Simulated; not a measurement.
# Ba: energies, forces and stress near the listed structure, part 2 of 2

How do energy, forces, pressure and gap of Ba change under moves of single atoms, further strains and shifts, swapped elements, other functionals? Each case is one self-consistent run.

DFT PBEsol, scalar-relativistic, plane waves, PAW. The steps go on from the part before.

### 7 Substitution of an element, cell strained: Ba → Sr

Input file input.yaml:

```yaml
crystal:
  lattice:
    - [3.3543713524, -2.3505465768, 0.0]
    - [3.3543713524, 2.3505465768, 0.0]
    - [0.0, 0.0, 6.7148109505]
  atoms:
    - { symbol: Sr, position: [0.74677397, 0.25322603, 0.25] }
    - { symbol: Sr, position: [0.25322603, 0.74677397, 0.75] }
basis:
  ecutwfc: 420
kpoints:
  mp_grid: { grid: [12, 12, 6] }
hamiltonian:
  xc: pbesol
scf:
  occupations: { method: gaussian, width: 0.1 }
output:
  forces: true
  stress: true
  eigenvalues: true
```

Log, cut to the lines that bear on the results:

```text
Warning: RAYON_NUM_THREADS=1 ignored (pool sized by the plan → 1); use --threads N
[...]
Pseudopotentials: kind: paw
Pseudopotential: Sr, paw, valence charge 10, recommended cutoff 420 eV (normal), Sr.paw
Functional definition: PBEsol
[...]
Crystal: 2 atoms, lattice volume = 105.887 Å³
Basis set: ecut = 420 eV, 2079 PW (Γ), exchange–correlation on 60×60×90 points (8 copies of the dense FFT grid, shifted against one another)
Bands: 14, of which v1, the nominal top of the filled ones, is band 10 counted from 1 (9 counted from 0)
Symmetry: 8 space group operations
Space group: Cmcm (ITA 63), of the structure as read, at distance tolerance 4.7e-5 Å
k-points: 172 of 864
[...]
SCF iter   1: F=—  HF=-6984.419945 eV  |F-HF|=—  |Δ(HF+E_count)|=         —  Δρ=1.46e-3  dr2=1.36e-3  ethr=1.77e-3  ⟨swp⟩=8.3  Hψ=17414  notcnv=0
[...]
SCF iter   6: F=-6984.421090 eV  HF=-6984.421090 eV  |F-HF|=4.44e-10  |Δ(HF+E_count)|=   2.54e-8  Δρ=1.78e-6  dr2=3.06e-9  ethr=3.97e-10  ⟨swp⟩=4.6  Hψ=14420  notcnv=0
[...]
SCF converged after 6 iterations
Free energy (F): -6984.421090 eV
[...]
E sigma→0 (E₀):  -6984.415570 eV
Entropy (-TS):   -0.011040 eV (-5.520 meV/atom)
Fermi energy:    5.257679 eV
[...]
--- Forces (eV/Å), atoms counted from 1 ---
  atom   1  Sr     0.00000000    -0.02745059     0.00000000
  atom   2  Sr     0.00000000     0.02745059     0.00000000
[...]
--- Stress (GPa, compression-positive) ---
       -0.475653       0.000000       0.000000
        0.000000      -0.425840       0.000000
        0.000000       0.000000      -0.502037
  P = ⅓ Tr σ = -0.4678 GPa (-4.678 kbar)
--- Band table (eV; the first three rows and the last of 172) ---
  k-point 0: bands = ["-31.1927", "-31.1744", "-13.3143", "-13.1590", "-13.0842", "-13.0841", "-13.0840", "-13.0833", "1.5376", "4.1975", "5.5060", "6.5008", "7.6212", "7.6756"]
[...]
```

Wall time 14 s (1 thread of an Arm CPU, shared host); peak memory 0.47 GiB.

### 8 Functional and cell changed: r2SCAN

The change: strain xx, yy, zz, yz, xz, xy = +3.2, +3.2, +3.2, +0.0, +0.0, +0.0 %.

Input file input.yaml:

```yaml
crystal:
  lattice:
    - [3.7076802683, -2.5981247295, 0.0]
    - [3.7076802683, 2.5981247295, 0.0]
    - [0.0, 0.0, 7.422067938]
  atoms:
    - { symbol: Ba, position: [0.74677397, 0.25322603, 0.25] }
    - { symbol: Ba, position: [0.25322603, 0.74677397, 0.75] }
basis:
  ecutwfc: 500
kpoints:
  mp_grid: { grid: [10, 10, 6] }
hamiltonian:
  xc: r2scan
scf:
  occupations: { method: gaussian, width: 0.1 }
output:
  forces: true
  stress: true
  eigenvalues: true
```

Log, cut to the lines that bear on the results:

```text
Warning: RAYON_NUM_THREADS=1 ignored (pool sized by the plan → 1); use --threads N
[...]
[... 1 set-up line as earlier in the session ...]
Pseudopotential: Ba, paw, valence charge 10, recommended cutoff 500 eV (meta_gga), Ba.paw
Functional definition: r2SCAN
[...]
Crystal: 2 atoms, lattice volume = 142.994 Å³
Basis set: ecut = 500 eV, 3663 PW (Γ), exchange–correlation on 144×144×240 points (64 copies of the dense FFT grid, shifted against one another)
Bands: 14, of which v1, the nominal top of the filled ones, is band 10 counted from 1 (9 counted from 0)
[... 1 set-up line as earlier in the session ...]
Space group: Cmcm (ITA 63), of the structure as read, at distance tolerance 5.2e-5 Å
k-points: 124 of 600
[...]
SCF iter   1: F=—  HF=-11928.828992 eV  |F-HF|=—  |Δ(HF+E_count)|=         —  Δρ=2.71e-3  dr2=1.94e-2  dr2_τ=1.85e-3  ethr=1.77e-3  ⟨swp⟩=6.7  Hψ=11741  notcnv=0
[...]
SCF iter   7: F=-11928.895225 eV  HF=-11928.895225 eV  |F-HF|=6.23e-9  |Δ(HF+E_count)|=   9.77e-8  Δρ=1.32e-6  dr2=3.88e-9  dr2_τ=1.17e-10  ethr=5.00e-10  ⟨swp⟩=6.0  Hψ=8822  notcnv=0
[...]
SCF converged after 7 iterations
Free energy (F): -11928.895225 eV
[...]
E sigma→0 (E₀):  -11928.889309 eV
Entropy (-TS):   -0.011832 eV (-5.916 meV/atom)
Fermi energy:    5.002742 eV
[...]
--- Forces (eV/Å), atoms counted from 1 ---
  atom   1  Ba     0.00000000    -0.01918335     0.00000000
  atom   2  Ba     0.00000000     0.01918335     0.00000000
[...]
--- Stress (GPa, compression-positive) ---
       -0.702264       0.000000       0.000000
        0.000000      -0.647921       0.000000
        0.000000       0.000000      -0.699278
  P = ⅓ Tr σ = -0.6832 GPa (-6.832 kbar)
--- Band table (eV; the first three rows and the last of 124) ---
  k-point 0: bands = ["-25.1172", "-25.0906", "-10.0354", "-9.8188", "-9.7221", "-9.7219", "-9.7214", "-9.7212", "2.2073", "4.2107", "5.8307", "5.9331", "6.9601", "7.0095"]
[...]
```

It took 32 s on 1 thread of an Arm CPU, shared host; peak memory 0.84 GiB.

### 9 A distortion of lower symmetry

The change: strain xx, yy, zz, yz, xz, xy = +3.6, +3.0, +6.2, +0.0, +2.0, +0.0 %; atoms moved by 0.06 Å root mean square, at most 0.06 Å.

Input file input.yaml:

```yaml
crystal:
  lattice:
    - [3.7201437231, -2.5920086522, 0.0718354746]
    - [3.7201437231, 2.5920086522, 0.0718354746]
    - [0.1438009036, 0.0, 7.6351089766]
  atoms:
    - { symbol: Ba, position: [0.7586933747, 0.2413066253, 0.25] }
    - { symbol: Ba, position: [0.2413066253, 0.7586933747, 0.75] }
basis:
  ecutwfc: 420
kpoints:
  mp_grid: { grid: [10, 10, 6] }
hamiltonian:
  xc: pbesol
scf:
  occupations: { method: gaussian, width: 0.1 }
output:
  forces: true
  stress: true
  eigenvalues: true
```

Log, cut to the lines that bear on the results:

```text
Warning: RAYON_NUM_THREADS=1 ignored (pool sized by the plan → 1); use --threads N
[...]
[... 3 set-up lines as earlier in the session ...]
[...]
Crystal: 2 atoms, lattice volume = 147.192 Å³
Basis set: ecut = 420 eV, 2909 PW (Γ), exchange–correlation on 64×64×108 points (8 copies of the dense FFT grid, shifted against one another)
Bands: 14, of which v1, the nominal top of the filled ones, is band 10 counted from 1 (9 counted from 0)
[... 1 set-up line as earlier in the session ...]
Space group: C2/c (ITA 15), of the structure as read, at distance tolerance 5.3e-5 Å
k-points: 172 of 600
[...]
SCF iter   1: F=—  HF=-11725.044228 eV  |F-HF|=—  |Δ(HF+E_count)|=         —  Δρ=1.40e-3  dr2=2.11e-3  ethr=1.77e-3  ⟨swp⟩=6.6  Hψ=16315  notcnv=0
[...]
SCF iter   6: F=-11725.045022 eV  HF=-11725.045022 eV  |F-HF|=3.43e-9  |Δ(HF+E_count)|=   4.64e-9  Δρ=1.85e-6  dr2=1.06e-8  ethr=5.00e-10  ⟨swp⟩=5.3  Hψ=12178  notcnv=0
[...]
SCF converged after 6 iterations
Free energy (F): -11725.045022 eV
[...]
E sigma→0 (E₀):  -11725.038633 eV
Entropy (-TS):   -0.012777 eV (-6.389 meV/atom)
Fermi energy:    4.650524 eV
[...]
--- Forces (eV/Å), atoms counted from 1 ---
  atom   1  Ba    -0.00000000     0.04900533     0.00000000
  atom   2  Ba     0.00000000    -0.04900533    -0.00000000
[...]
--- Stress (GPa, compression-positive) ---
       -1.340417       0.000000      -0.037560
        0.000000      -1.494019      -0.000000
       -0.037560      -0.000000      -1.788218
  P = ⅓ Tr σ = -1.5409 GPa (-15.409 kbar)
--- Band table (eV; the first three rows and the last of 172) ---
  k-point 0: bands = ["-24.4962", "-24.4771", "-9.7552", "-9.5620", "-9.4925", "-9.4847", "-9.4793", "-9.4791", "1.9899", "3.7904", "5.3866", "5.4154", "6.1928", "6.2169"]
[...]
```

It took 19 s on 1 thread of an Arm CPU, shared host; peak memory 0.57 GiB.

### 10 A change within a subgroup

The change: strain xx, yy, zz, yz, xz, xy = +3.7, +4.6, +2.9, +1.0, +0.0, +0.0 %; atoms moved by 0.25 Å root mean square, at most 0.25 Å.

Input file input.yaml:

```yaml
crystal:
  lattice:
    - [3.7247411935, -2.6334368958, -0.0251690423]
    - [3.7247411935, 2.6334368958, 0.0251690423]
    - [0.0, 0.0719004518, 7.3956804721]
  atoms:
    - { symbol: Ba, position: [0.7939190402, 0.2060809598, 0.2390667928] }
    - { symbol: Ba, position: [0.2060809598, 0.7939190402, 0.7609332072] }
basis:
  ecutwfc: 420
kpoints:
  mp_grid: { grid: [10, 10, 6] }
hamiltonian:
  xc: pbesol
scf:
  occupations: { method: gaussian, width: 0.1 }
output:
  forces: true
  stress: true
  eigenvalues: true
```

Log, cut to the lines that bear on the results:

```text
Warning: RAYON_NUM_THREADS=1 ignored (pool sized by the plan → 1); use --threads N
[...]
[... 3 set-up lines as earlier in the session ...]
[...]
Crystal: 2 atoms, lattice volume = 145.073 Å³
Basis set: ecut = 420 eV, 2841 PW (Γ), exchange–correlation on 64×64×100 points (8 copies of the dense FFT grid, shifted against one another)
Bands: 14, of which v1, the nominal top of the filled ones, is band 10 counted from 1 (9 counted from 0)
[... 1 set-up line as earlier in the session ...]
Space group: C2/m (ITA 12), of the structure as read, at distance tolerance 5.3e-5 Å
k-points: 172 of 600
[...]
SCF iter   1: F=—  HF=-11724.995163 eV  |F-HF|=—  |Δ(HF+E_count)|=         —  Δρ=1.40e-3  dr2=2.32e-3  ethr=1.77e-3  ⟨swp⟩=6.6  Hψ=16249  notcnv=0
[...]
SCF iter   6: F=-11724.995831 eV  HF=-11724.995831 eV  |F-HF|=4.45e-9  |Δ(HF+E_count)|=   1.36e-8  Δρ=2.55e-6  dr2=1.98e-8  ethr=5.00e-10  ⟨swp⟩=5.9  Hψ=12683  notcnv=0
[...]
SCF converged after 6 iterations
Free energy (F): -11724.995831 eV
[...]
E sigma→0 (E₀):  -11724.989304 eV
Entropy (-TS):   -0.013055 eV (-6.527 meV/atom)
Fermi energy:    4.728577 eV
[...]
--- Forces (eV/Å), atoms counted from 1 ---
  atom   1  Ba     0.00000000     0.27068061     0.13317530
  atom   2  Ba     0.00000000    -0.27068061    -0.13317530
[...]
--- Stress (GPa, compression-positive) ---
       -1.603290       0.000000       0.000000
        0.000000      -1.582284       0.022078
        0.000000       0.022078      -1.068933
  P = ⅓ Tr σ = -1.4182 GPa (-14.182 kbar)
--- Band table (eV; the first three rows and the last of 172) ---
  k-point 0: bands = ["-24.3924", "-24.3617", "-9.7073", "-9.4725", "-9.3783", "-9.3758", "-9.3697", "-9.3529", "2.0804", "3.9611", "5.4573", "5.6378", "6.3134", "6.3393"]
[...]
```

It took 19 s on 1 thread of an Arm CPU, shared host; peak memory 0.56 GiB.

### 11 All points side by side

The summary covers parts 1 to 2.

| step | case | energy (meV/atom) | pressure (GPa) | largest force (eV/Å) | gap on the mesh (eV) |
| --- | --- | --- | --- | --- | --- |
| 2 | a change within a subgroup | +0.0 | -0.8 | 0.35 | 0.00 |
| 4 | substitution of an element, cell strained: Ba → Ca | n/a | -2.2 | 0.02 | 0.00 |
| 5 | a single atom displaced | -31.8 | -0.9 | 0.02 | 0.00 |
| 7 | substitution of an element, cell strained: Ba → Sr | n/a | -0.5 | 0.03 | 0.00 |
| 8 | functional and cell changed: r2SCAN | n/a | -0.7 | 0.02 | 0.00 |
| 9 | a distortion of lower symmetry | +38.1 | -1.5 | 0.05 | 0.00 |
| 10 | a change within a subgroup | +62.8 | -1.4 | 0.30 | 0.00 |

Energies are counted from step 2, with the smearing taken to zero. Other atoms or functionals have another zero of energy (n/a). A gap of 0.00 means none on the mesh at this level.

**Reading.** Among the distorted cells of the listed formula and level the largest force, 0.35 eV/Å, comes in step 2, shared by 2 atoms. The distorted cells of the listed formula and level show no gap on the mesh.
